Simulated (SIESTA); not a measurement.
NaAlO3:

```
CELL_PARAMETERS angstrom
3.75438 0.00000 0.00000
0.00000 3.75438 0.00000
0.00000 0.00000 3.75438
ATOMIC_POSITIONS crystal
Al 0.50000 0.50000 0.50000
Na 0.00000 0.00000 0.00000
O 0.00000 0.50000 0.50000
O 0.50000 0.00000 0.50000
O 0.50000 0.50000 0.00000
```

The cell comes from a database or a generator and needn't be the stable form of this composition.

* Program: SIESTA 5.4.2
* Task: single point
* Functional: PBEsol
* Potentials or basis: PseudoDojo 0.4 standard (PBEsol files)
* Basis: DZP (energy shift 0.003 Ry; two zetas on semicore shells)
* Grid cutoff: 800 Ry
* Energy shift: 0.003 Ry
* k mesh: 7 × 7 × 7
* Occupations: fermi-dirac, width 0.05 eV
* Spin: no spin polarisation

On this cell: pressure -4.7 GPa; largest force zero by symmetry; band gap on the k mesh none (metal or under the smearing width).

The same run follows on a disturbed copy (atoms moved at random, drawn with an rms of 0.05 Å):

```
CELL_PARAMETERS angstrom
3.75438 0.00000 0.00000
0.00000 3.75438 0.00000
0.00000 0.00000 3.75438
ATOMIC_POSITIONS crystal
Al 0.49765 0.50689 0.49107
Na 0.99901 0.99303 0.01107
O 0.99575 0.50198 0.50081
O 0.49173 0.99730 0.50067
O 0.49562 0.50791 0.00504
```

Question: What does the disturbed cell give?

Answer: The energy (extrapolated to zero smearing) moves by +8.6 meV/atom; pressure -4.3 GPa; largest force 1.142 eV/Å; band gap on the k mesh none (metal or under the smearing width).

Forces in eV/Å, atoms in the order of the input:
```
Al  -0.138 -0.602  0.960
Na  -0.018  0.090 -0.113
O    0.053 -0.046  0.009
O    0.087  0.708  0.012
O    0.018 -0.149 -0.865
```

Stress tensor (GPa, compression positive):
```
-4.66 -0.06  0.05
-0.06 -4.30  0.02
 0.05  0.02 -3.85
```

Caveats: the basis of atomic orbitals isn't converged, which shifts pressures, moduli and gaps.

Cost: of two timed runs behind this (PBEsol single point; inputs of 5 atoms), the shorter needed 90 s of wall time and the longer 1.7 min, on one thread of Arm Neoverse V2. Launch command of the longer: `siesta < NaAlO3.fdf > NaAlO3.out 2>&1`. The hosts were shared with other jobs, which can slow a run.
